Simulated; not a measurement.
# CaZn: single points about a listed cell, part 2 of 2

Aim: see how energy, forces, stress and gap of CaZn answer to further strains and shifts, swapped elements, distortions that keep the symmetry. Nothing is relaxed unless a step says so.

DFT PBEsol, scalar-relativistic, plane waves, PAW.

**5. One element swapped, cell strained: Zn → Fe**

input.yaml reads:

```yaml
crystal:
  lattice:
    - [2.5810380459, 1.4901630106, 2.8037385588]
    - [-2.5810380459, 1.4901630106, 2.8037385588]
    - [0.0, -2.9803260211, 2.8037385588]
  atoms:
    - { symbol: Ca, position: [0.0, 0.0, 0.0], spin: -0.15 }
    - { symbol: Fe, position: [0.5, 0.5, 0.5], spin: 3.42 }
basis:
  ecutwfc: 420
kpoints:
  mp_grid: { grid: [12, 12, 12] }
hamiltonian:
  xc: pbesol
scf:
  occupations: { method: gaussian, width: 0.1 }
output:
  forces: true
  stress: true
  eigenvalues: true
  populations: true
magnetization:
  spin_polarized: true
```

Started as:

```
$ dft run input.yaml --threads 1 --pin off --max-ram 1331MiB --backend cpu --events-out ev --progress --plain --runs-dir out
```

Standard output:

```text
Warning: RAYON_NUM_THREADS=1 ignored (pool sized by the plan → 1); use --threads N
Engine: dft, x86_64-unknown-linux-gnu
Pseudopotentials: kind: paw
Pseudopotential: Ca, paw, valence charge 10, recommended cutoff 420 eV (normal), Ca.paw
Pseudopotential: Fe, paw, valence charge 16, recommended cutoff 420 eV (normal), Fe.paw
Functional definition: PBEsol
  exchange = pbesol_x
  correlation = pbesol_c
Crystal: 2 atoms, lattice volume = 64.702 Å³
Basis set: ecut = 420 eV, 1245 PW (Γ), exchange–correlation on 60×60×60 points (8 copies of the dense FFT grid, shifted against one another)
Bands: 19, of which v1, the nominal top of the filled ones, is band 13 counted from 1 (12 counted from 0)
Symmetry: 12 space group operations
Space group: R-3m (ITA 166), of the structure as read, at distance tolerance 4.0e-5 Å
Magnetic group: BNS 166.97 (UNI 1327), of the structure as read, at distance tolerance 4.0e-5 Å
k-points: 189 of 1728
Non-local potential: Ca, projectors of the file, l = 0: 3, l = 1: 2, l = 2: 2
Non-local potential: Fe, projectors of the file, l = 0: 3, l = 1: 2, l = 2: 3, l = 3: 1
PAW form: soft (Blöchl's): semilocal exchange-correlation on the pseudo side does not see the compensation charge
PAW frozen core: Ca, regenerated for the run's functional, and the local potential with it (the file was generated under x = pbe(κ = 0.804, μ = 0.2195149727645171), c = pbe(β = 0.06672455060314922))
PAW frozen core: Fe, regenerated for the run's functional, and the local potential with it (the file was generated under x = pbe(κ = 0.804, μ = 0.2195149727645171), c = pbe(β = 0.06672455060314922))
PAW one-centre angular grid: Ca, 110 points (default); XC on 64 Gauss nodes
PAW one-centre angular grid: Fe, 590 points (default); XC on 64 Gauss nodes
Initial density: superposition of atomic densities (chi_scale 0.1, normalization cell, long waves kept (reshape's long-wave potential 0.00 eV rms))
Starting moments: Σ|m| = 3.57 μB on 2 of 2 sites
Initial wavefunctions: pseudopotential atomic-orbital guess
Functional: x = pbesol(κ = 0.804, μ = 0.12345679012345678), c = pbesol(β = 0.046)
SCF iter   1: F=—  HF=-6240.831309 eV  |F-HF|=—  |Δ(HF+E_count)|=         —  Δρ=5.82e-2 (↑2.37e-2 ↓5.82e-2)  dr2=5.40e0  dr2_m=2.26e-1  M=3.470 μB ∫|m|=4.117 μB  β_m=0.30  ethr=3.10e-3  ⟨swp⟩=6.8  Hψ=40147  notcnv=0
Mixer restart at iter 1: flushing history
preconditioner: auto → Kerker (q_TF=auto, 2.344 Å⁻¹)  [metal: Δε(μ)=0.001 eV  Ē_g=3.520 eV  σ=0.100 eV  W_gap=0.00  n_scr=14 (ndim 8)  ℏωp=14.6 eV  f_vac=0.000  D(μ)=6.02/eV (n_scr^D=86)]
spin=Collinear: Kerker preconditioning applied to the charge; magnetization (m = ρ↑ − ρ↓) channel mixes plain (no charge-response kernel on spin).
SCF iter   2: F=—  HF=-6239.895298 eV  |F-HF|=—  |Δ(HF+E_count)|=   9.36e-1  Δρ=1.42e-2 (↑1.42e-2 ↓1.42e-2)  dr2=5.83e-1  dr2_m=6.12e-2  M=3.290 μB ∫|m|=3.873 μB  β_m=0.34  ethr=3.10e-3  ⟨swp⟩=2.9  Hψ=15884  notcnv=0  defer=261
SCF iter   3: F=—  HF=-6239.797882 eV  |F-HF|=—  |Δ(HF+E_count)|=   9.74e-2  Δρ=8.54e-3 (↑8.54e-3 ↓6.05e-3)  dr2=1.56e-1  dr2_m=5.71e-3  M=3.181 μB ∫|m|=3.761 μB  β_m=0.49  ethr=2.24e-3  ⟨swp⟩=2.0  Hψ=10578  notcnv=0  defer=266
SCF iter   4: F=—  HF=-6239.920077 eV  |F-HF|=—  |Δ(HF+E_count)|=   1.22e-1  Δρ=1.25e-2 (↑3.24e-3 ↓1.25e-2)  dr2=7.61e-2  dr2_m=2.79e-2  M=2.987 μB ∫|m|=3.621 μB  β_m=0.50  ethr=5.99e-4  ⟨swp⟩=2.7  Hψ=12523  notcnv=0  defer=266
SCF iter   5: F=—  HF=-6240.034234 eV  |F-HF|=—  |Δ(HF+E_count)|=   1.14e-1  Δρ=2.97e-3 (↑2.85e-3 ↓2.97e-3)  dr2=3.06e-3  dr2_m=3.64e-3  M=2.853 μB ∫|m|=3.583 μB  β_m=0.70  ethr=2.93e-4  ⟨swp⟩=2.0  Hψ=12357  notcnv=0  defer=269
SCF iter   6: F=—  HF=-6240.046718 eV  |F-HF|=—  |Δ(HF+E_count)|=   1.25e-2  Δρ=2.59e-3 (↑9.16e-4 ↓2.59e-3)  dr2=1.77e-3  dr2_m=1.32e-3  M=2.765 μB ∫|m|=3.562 μB  β_m=0.85  ethr=1.18e-5  ⟨swp⟩=2.3  Hψ=13354  notcnv=0  defer=241
SCF iter   7: F=—  HF=-6240.052517 eV  |F-HF|=—  |Δ(HF+E_count)|=   5.80e-3  Δρ=2.13e-3 (↑6.80e-4 ↓2.13e-3)  dr2=1.03e-3  dr2_m=6.30e-4  M=2.694 μB ∫|m|=3.569 μB  β_m=0.92  ethr=6.80e-6  ⟨swp⟩=2.0  Hψ=12385  notcnv=0  defer=252
SCF iter   8: F=—  HF=-6240.056002 eV  |F-HF|=—  |Δ(HF+E_count)|=   3.48e-3  Δρ=1.13e-3 (↑2.79e-4 ↓1.13e-3)  dr2=3.51e-4  dr2_m=2.53e-4  M=2.656 μB ∫|m|=3.569 μB  β_m=0.96  ethr=3.97e-6  ⟨swp⟩=2.0  Hψ=12409  notcnv=0  defer=264
SCF iter   9: F=—  HF=-6240.056182 eV  |F-HF|=—  |Δ(HF+E_count)|=   1.80e-4  Δρ=9.81e-4 (↑4.67e-4 ↓9.81e-4)  dr2=8.44e-4  dr2_m=1.04e-4  M=2.646 μB ∫|m|=3.568 μB  β_m=0.98  ethr=1.35e-6  ⟨swp⟩=2.0  Hψ=13028  notcnv=0  defer=267
SCF iter  10: F=—  HF=-6240.056208 eV  |F-HF|=—  |Δ(HF+E_count)|=   2.65e-5  Δρ=5.14e-4 (↑6.81e-5 ↓5.14e-4)  dr2=4.86e-5  dr2_m=3.70e-5  M=2.659 μB ∫|m|=3.563 μB  β_m=0.99  ethr=1.35e-6  ⟨swp⟩=2.0  Hψ=12571  notcnv=0  defer=261
SCF iter  11: F=—  HF=-6240.056318 eV  |F-HF|=—  |Δ(HF+E_count)|=   1.10e-4  Δρ=2.16e-4 (↑4.46e-5 ↓2.16e-4)  dr2=1.26e-5  dr2_m=6.02e-6  M=2.656 μB ∫|m|=3.560 μB  β_m=0.99  ethr=1.87e-7  ⟨swp⟩=2.0  Hψ=12706  notcnv=0  defer=261
SCF iter  12: F=—  HF=-6240.056332 eV  |F-HF|=—  |Δ(HF+E_count)|=   1.45e-5  Δρ=9.93e-5 (↑1.50e-5 ↓9.93e-5)  dr2=1.44e-6  dr2_m=1.43e-6  M=2.656 μB ∫|m|=3.559 μB  β_m=1.00  ethr=4.86e-8  ⟨swp⟩=2.0  Hψ=11992  notcnv=0  defer=261
SCF iter  13: F=—  HF=-6240.056337 eV  |F-HF|=—  |Δ(HF+E_count)|=   4.73e-6  Δρ=2.27e-5 (↑9.78e-6 ↓2.27e-5)  dr2=1.61e-7  dr2_m=8.78e-8  M=2.655 μB ∫|m|=3.559 μB  β_m=0.93  ethr=5.55e-9  ⟨swp⟩=2.0  Hψ=12351  notcnv=0  defer=261
SCF iter  14: F=—  HF=-6240.056337 eV  |F-HF|=—  |Δ(HF+E_count)|=   1.96e-7  Δρ=6.65e-6 (↑1.93e-6 ↓6.65e-6)  dr2=1.73e-8  dr2_m=9.02e-9  M=2.656 μB ∫|m|=3.559 μB  β_m=0.97  ethr=6.17e-10  ⟨swp⟩=2.0  Hψ=12358  notcnv=0  defer=261
SCF iter  15: F=-6240.056337 eV  HF=-6240.056337 eV  |F-HF|=4.17e-10  |Δ(HF+E_count)|=   1.40e-8  Δρ=1.92e-6 (↑5.05e-7 ↓1.92e-6)  dr2=1.76e-9  dr2_m=6.75e-10  M=2.656 μB ∫|m|=3.559 μB  ethr=6.65e-11  ⟨swp⟩=5.6  Hψ=27669  notcnv=0
SCF 1 converged in 15 iterations: F = -6240.056337 eV  dr2 = 1.76e-9
SCF converged after 15 iterations
Magnetization: 2.6557 μB (14.3279 up, 11.6721 down)
Absolute magnetization: 3.5585 μB (∫|ρ↑−ρ↓|, with the PAW one-centre terms)
Spin contamination: 0.3652 ħ² per cell (⟨S²⟩ above its minimum at these occupations)
Per-site moments (μB) at R_I (Å): [(-0.1443863068846713, 1.3585962049825782), (3.09967587464382, 1.3585962049825782)]
Free energy (F): -6240.056337 eV
Harris-Foulkes:  -6240.056337 eV  (|F-HF|=4.17e-10)
Internal energy: -6240.025560 eV  (E = F + TS)
E sigma→0 (E₀):  -6240.040949 eV
Entropy (-TS):   -0.030777 eV (-15.389 meV/atom)
Fermi energy:    5.645314 eV
--- Per-component energies (eV) ---
  E_band       = -578.136040
  E_kinetic    = 617.778173
  E_local      = -4139.216505  (includes V_loc(G=0)·N_el)
  E_nonlocal   = 296.033514
  E_hartree    = 1666.697217
  E_xc         = -245.491434
  E_vxc        = -311.780292  (∫ρ·V_xc dr)
  E_paw        = -2178.775026  (= ΣΔE_a)
  E_vpaw       = -374.343966  (= ΣTr[D̂ρ^β])
  E_aug_tail   = 0.000867  (compensation charges beyond the density's cutoff)
  E_ewald      = -2257.350363
  E_core_change = 0.297996  (= ΣΔE_core)
  E_smearing   = -0.030777  (= −TS)
  E_closure    = -0.000000  (closes the sum)
  Σ components = -6240.056337   (vs F -6240.056337, Δ=0.00e0)
--- Forces (eV/Å), atoms counted from 1 ---
  atom   1  Ca     0.00000000    -0.00000000     0.00000000
  atom   2  Fe     0.00000000     0.00000000     0.00000000
  max |Σ_I F_I| component: 6.80e-29 eV/Å
--- Stress (GPa, compression-positive) ---
       -5.897642       0.000000       0.000000
        0.000000      -5.897642      -0.000000
        0.000000      -0.000000      -8.631183
  P = ⅓ Tr σ = -6.8088 GPa (-68.088 kbar)
--- Band table (eV; the first three rows and the last of 378) ---
  k-point 0 ↑: bands = ["-82.6303", "-48.8330", "-48.8330", "-48.8266", "-35.5429", "-16.5993", "-16.5795", "-16.5795", "1.0877", "2.9282", "2.9282", "3.1673", "3.3955", "3.3955", "8.0140", "8.0140", "9.6040", "9.7104", "9.7104"]
  k-point 1 ↑: bands = ["-82.6303", "-48.8331", "-48.8330", "-48.8267", "-35.5428", "-16.6008", "-16.5813", "-16.5793", "1.1608", "2.9358", "2.9372", "3.1645", "3.3948", "3.4018", "7.8790", "7.9953", "9.3704", "9.5165", "9.6116"]
  k-point 2 ↑: bands = ["-82.6303", "-48.8331", "-48.8330", "-48.8267", "-35.5423", "-16.6062", "-16.5846", "-16.5788", "1.3770", "2.9564", "2.9619", "3.1582", "3.3930", "3.4193", "7.3829", "7.9224", "9.0062", "9.3408", "9.4898"]
  k-point 188 ↓: bands = ["-79.3492", "-45.6264", "-45.6264", "-45.5777", "-35.6161", "-16.7456", "-16.6984", "-16.6984", "5.0437", "5.2305", "5.4337", "5.4337", "6.3449", "6.3449", "6.3982", "6.3982", "7.0702", "10.0995", "10.0995"]
--- Löwdin populations: 2 sites ---
  site symbol       q [e]    m [muB]
     0     Ca      9.0672    -0.1078
     1     Fe     16.1909     3.1463
  spilling = 0.028536 (of n_electrons = 26.000000)
```

It took 21 s on 1 thread of an x86-64 CPU, shared host; peak memory 0.64 GiB.

By site:

| atom | moment in the atom's sphere (μB) | Löwdin electrons |
| --- | --- | --- |
| Ca1 | -0.14 | 9.07 |
| Fe2 | 3.10 | 16.19 |

The Löwdin counts miss 0.74 of the 26 electrons, which the atomic orbitals do not span, so they are no charges.

**6. A change within a subgroup**

The change: strain xx, yy, zz, yz, xz, xy = -3.9, -3.3, -3.2, +0.6, -1.0, +0.5 %; atoms moved by 0.15 Å root mean square, at most 0.15 Å.

input.yaml reads:

```yaml
crystal:
  lattice:
    - [2.3343280361, 1.394774765, 2.5588611821]
    - [-2.3734105512, 1.3702749441, 2.6078608239]
    - [-0.0407587248, -2.7189813137, 2.5588760457]
  atoms:
    - { symbol: Ca, position: [0.0306124687, 0.0, -0.0306124687] }
    - { symbol: Zn, position: [0.4693875313, 0.5, 0.5306124687] }
basis:
  ecutwfc: 420
kpoints:
  mp_grid: { grid: [10, 10, 10] }
hamiltonian:
  xc: pbesol
scf:
  occupations: { method: gaussian, width: 0.1 }
output:
  forces: true
  stress: true
  eigenvalues: true
```

Started as:

```
$ dft run input.yaml --threads 1 --pin off --max-ram 1331MiB --backend cpu --events-out ev --progress --plain --runs-dir out
```

Standard output, cut to the lines that bear on the results:

```text
Warning: 1 symmetry operations that the atoms keep within the bar at which the run's group was sought (crystal.symmetry.tolerance 1.0e-5, or twice it) were not taken beside the 1 unitary ones that the detection took (of a slab, those that keep its plane). If the more symmetric cell is [...]
Warning: RAYON_NUM_THREADS=1 ignored (pool sized by the plan → 1); use --threads N
[...]
[... 2 set-up lines as earlier in the session ...]
Pseudopotential: Zn, paw, valence charge 12, recommended cutoff 420 eV (normal), Zn.paw
[... 1 set-up line as earlier in the session ...]
[...]
Crystal: 2 atoms, lattice volume = 49.716 Å³
Basis set: ecut = 420 eV, 959 PW (Γ), exchange–correlation on 50×54×50 points (8 copies of the dense FFT grid, shifted against one another)
Bands: 15, of which v1, the nominal top of the filled ones, is band 11 counted from 1 (10 counted from 0)
Symmetry: 1 space group operations
Space group: P1 (ITA 1), of the structure as read, at distance tolerance 3.7e-5 Å
k-points: 504 of 1000 (time reversal used)
[...]
SCF iter   1: F=—  HF=-5074.614982 eV  |F-HF|=—  |Δ(HF+E_count)|=         —  Δρ=3.52e-3  dr2=4.13e-3  ethr=1.77e-3  ⟨swp⟩=6.9  Hψ=46743  notcnv=0
[...]
SCF iter   7: F=-5074.613760 eV  HF=-5074.613760 eV  |F-HF|=2.97e-8  |Δ(HF+E_count)|=  2.49e-10  Δρ=7.45e-6  dr2=2.89e-8  ethr=4.55e-10  ⟨swp⟩=4.3  Hψ=26540  notcnv=0
[...]
SCF converged after 7 iterations
Free energy (F): -5074.613760 eV
[...]
E sigma→0 (E₀):  -5074.609689 eV
Entropy (-TS):   -0.008144 eV (-4.072 meV/atom)
Fermi energy:    7.401028 eV
[...]
--- Forces (eV/Å), atoms counted from 1 ---
  atom   1  Ca    -0.45365343    -0.78578988    -0.00002009
  atom   2  Zn     0.45363897     0.78576527     0.00002041
[...]
--- Stress (GPa, compression-positive) ---
        4.243287      -0.169122      -0.159327
       -0.169122       4.048410       0.092292
       -0.159327       0.092292      -2.360745
  P = ⅓ Tr σ = 1.9770 GPa (19.770 kbar)
--- Band table (eV; the first three rows and the last of 504) ---
  k-point 0: bands = ["-33.5592", "-14.6320", "-14.6300", "-14.6119", "0.1088", "0.1220", "0.1814", "0.1887", "0.3044", "0.8880", "8.8882", "8.9688", "11.1582", "11.2927", "11.5702"]
[...]
```

It took 15 s on 1 thread of an x86-64 CPU, shared host; peak memory 0.72 GiB.

**7. A change within the space group**

What differs from the listed cell: strain xx, yy, zz, yz, xz, xy = -5.9, -5.9, +0.1, +0.0, +0.0, +0.0 %.

input.yaml reads:

```yaml
crystal:
  lattice:
    - [2.3057516454, 1.3312263331, 2.6643820155]
    - [-2.3057516454, 1.3312263331, 2.6643820155]
    - [0.0, -2.6624526663, 2.6643820155]
  atoms:
    - { symbol: Ca, position: [0.0, 0.0, 0.0] }
    - { symbol: Zn, position: [0.5, 0.5, 0.5] }
basis:
  ecutwfc: 420
kpoints:
  mp_grid: { grid: [12, 12, 12] }
hamiltonian:
  xc: pbesol
scf:
  occupations: { method: gaussian, width: 0.1 }
output:
  forces: true
  stress: true
  eigenvalues: true
  populations: true
```

Started as:

```
$ dft run input.yaml --threads 1 --pin off --max-ram 1331MiB --backend cpu --events-out ev --progress --plain --runs-dir out
```

Standard output, cut to the lines that bear on the results:

```text
Warning: RAYON_NUM_THREADS=1 ignored (pool sized by the plan → 1); use --threads N
[...]
[... 4 set-up lines as earlier in the session ...]
[...]
Crystal: 2 atoms, lattice volume = 49.070 Å³
Basis set: ecut = 420 eV, 975 PW (Γ), exchange–correlation on 54×54×54 points (8 copies of the dense FFT grid, shifted against one another)
Bands: 15, of which v1, the nominal top of the filled ones, is band 11 counted from 1 (10 counted from 0)
[... 1 set-up line as earlier in the session ...]
Space group: R-3m (ITA 166), of the structure as read, at distance tolerance 3.7e-5 Å
k-points: 189 of 1728
[...]
SCF iter   1: F=—  HF=-5074.669639 eV  |F-HF|=—  |Δ(HF+E_count)|=         —  Δρ=3.45e-3  dr2=4.12e-3  ethr=1.77e-3  ⟨swp⟩=7.0  Hψ=17391  notcnv=0
[...]
SCF converged after 7 iterations
Free energy (F): -5074.668397 eV
[...]
E sigma→0 (E₀):  -5074.664231 eV
Entropy (-TS):   -0.008332 eV (-4.166 meV/atom)
Fermi energy:    7.558458 eV
[...]
--- Forces (eV/Å), atoms counted from 1 ---
  atom   1  Ca    -0.00000000     0.00000000    -0.00000000
  atom   2  Zn     0.00000000    -0.00000000    -0.00000000
[...]
--- Stress (GPa, compression-positive) ---
        4.210127       0.000000       0.000000
        0.000000       4.210127       0.000000
        0.000000       0.000000      -1.394608
  P = ⅓ Tr σ = 2.3419 GPa (23.419 kbar)
--- Band table (eV; the first three rows and the last of 189) ---
  k-point 0: bands = ["-33.3997", "-14.4717", "-14.4717", "-14.4505", "0.2396", "0.2396", "0.2935", "0.2935", "0.4205", "0.9627", "9.3048", "9.3048", "11.4803", "11.5457", "11.5457"]
[...]
--- Löwdin populations: 2 sites ---
  site symbol       q [e]
     0     Ca      9.2987
     1     Zn     11.6586
  spilling = 0.047395 (of n_electrons = 22.000000)
```

It took 4 s on 1 thread of an x86-64 CPU, shared host; peak memory 0.46 GiB.

Per atom:

| atom | Löwdin electrons |
| --- | --- |
| Ca1 | 9.30 |
| Zn2 | 11.66 |

The Löwdin counts miss 1.04 of the 22 electrons, which the atomic orbitals do not span, so they are no charges.

**8. All points side by side**

What follows sums up all 2 parts.

```
step                                         case  energy (meV/atom)  pressure (GPa)  largest force (eV/Å)  gap on the mesh (eV)
   3  one element swapped, cell strained: Zn → Cr                n/a            -4.2                  0.00                  0.00
   5  one element swapped, cell strained: Zn → Fe                n/a            -6.8                  0.00                  0.00
   6                   a change within a subgroup               +0.0             2.0                  0.91                  0.00
   7              a change within the space group             -27.3*             2.3                  0.00                  0.00
```

Energies are counted from step 6, with the smearing taken to zero; a star marks another k mesh, which can shift energies by itself, so starred rows don't rank against the others. Other atoms or functionals have another zero of energy (n/a). A gap of 0.00 means none on the mesh at this level.

In words: Among the distorted cells of the listed formula and level the largest force, 0.91 eV/Å, comes in step 6, shared by 2 atoms. The distorted cells of the listed formula and level show no gap on the mesh.
